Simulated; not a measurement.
# GaHgS: what a guessed cell relaxes into

Where does this trial cell of GaHgS go when cell and atoms are let free?

Method: DFT PBE, scalar-relativistic, plane waves, PAW.

## (1) The starting structure

It takes space group P-6m2 (No. 187, hexagonal). Conventional cell: a = 4.417 Å, b = 4.417 Å, c = 4.428 Å, α = 90.00°, β = 90.00°, γ = 120.00°. Ga (site symmetry -6m2) is surrounded by 3 Hg at 2.55 Å and 6 S at 3.38 Å. Around Hg (site symmetry -6m2) lie 3 Ga at 2.55 Å and 6 S at 3.38 Å. S (site symmetry -6m2) is surrounded by 6 Ga at 3.38 Å and 6 Hg at 3.38 Å.

Coordinates:

```
CELL_PARAMETERS angstrom
4.41666 0.00000 0.00000
-2.20833 3.82494 0.00000
0.00000 0.00000 4.42769
ATOMIC_POSITIONS crystal
Ga 0.33333 0.66667 0.50000
Hg 0.00000 0.00000 0.50000
S 0.66667 0.33333 0.00000
```

The cell is invented: species swapped into a database cell of NdCuSi (P-6m2, No. 187), with S on the Nd sites, Ga on the Si sites and Hg on the Cu sites. The dimensions are guesses.

## (2) The guess as it stands, on a coarse mesh

The input, input.yaml:

```yaml
crystal:
  lattice:
    - [4.41666423, 0.0, 0.0]
    - [-2.20833211, 3.82494342, 0.0]
    - [0.0, 0.0, 4.42769021]
  atoms:
    - { symbol: Ga, position: [0.33333333, 0.66666667, 0.5] }
    - { symbol: Hg, position: [0.0, 0.0, 0.5] }
    - { symbol: S, position: [0.66666667, 0.33333333, 0.0] }
basis:
  ecutwfc: 420
kpoints:
  mp_grid: { grid: [6, 6, 4] }
hamiltonian:
  xc: pbe
scf:
  occupations: { method: gaussian, width: 0.1 }
  lower_state_search: "off"
output:
  forces: true
  stress: true
  eigenvalues: true
```

Command:

```sh
> dft run input.yaml --threads 1 --pin off --max-ram 2048MiB --backend cpu --events-out ev --progress --plain --runs-dir out
```

Output, cut to the lines that bear on the results:

```text
Warning: RAYON_NUM_THREADS=1 ignored (pool sized by the plan → 1); use --threads N
[...]
Pseudopotentials: kind: paw
Pseudopotential: Ga, paw, valence charge 13, recommended cutoff 420 eV (normal), Ga.paw
Pseudopotential: Hg, paw, valence charge 20, recommended cutoff 420 eV (normal), Hg.paw
Pseudopotential: S, paw, valence charge 6, recommended cutoff 420 eV (normal), S.paw
Functional definition: PBE
[...]
Crystal: 3 atoms, lattice volume = 74.799 Å³
Basis set: ecut = 420 eV, 1509 PW (Γ), exchange–correlation on 60×60×60 points (8 copies of the dense FFT grid, shifted against one another)
Bands: 24, of which v1, the nominal top of the filled ones, is band 20 counted from 1 (19 counted from 0)
Symmetry: 12 space group operations
[...]
SCF iter   6: F=-18497.461794 eV  HF=-18497.461794 eV  |F-HF|=8.61e-8  |Δ(HF+E_count)|=   6.85e-8  Δρ=8.88e-6  dr2=3.53e-8  ethr=2.56e-10  ⟨swp⟩=6.2  Hψ=2287  notcnv=0
[...]
SCF converged after 6 iterations
Free energy (F): -18497.461794 eV
[...]
E sigma→0 (E₀):  -18497.458046 eV
Entropy (-TS):   -0.007498 eV (-2.499 meV/atom)
Fermi energy:    7.391572 eV
[...]
--- Forces (eV/Å), atoms counted from 1 ---
  atom   1  Ga     0.00000000     0.00000000    -0.00000000
  atom   2  Hg    -0.00000000    -0.00000000     0.00000000
  atom   3  S     -0.00000000    -0.00000000     0.00000000
[...]
--- Stress (GPa, compression-positive) ---
        1.869647      -0.000000       0.000000
       -0.000000       1.869647      -0.000000
        0.000000      -0.000000      -7.060098
  P = ⅓ Tr σ = -1.1069 GPa (-11.069 kbar)
--- Band table (eV; the first three rows and the last of 21) ---
[... band rows left out ...]
[...]
```

Wall time 1.7 s (1 thread of AMD EPYC 9R45 (Zen 5), shared host); peak memory 0.4 GiB.

From the probe: pressure -1.1 GPa, largest force 0.00 eV/Å, gap on this mesh none (metal). The relaxation goes to the converged mesh at once.

(Part 1 of 3 ends here.)
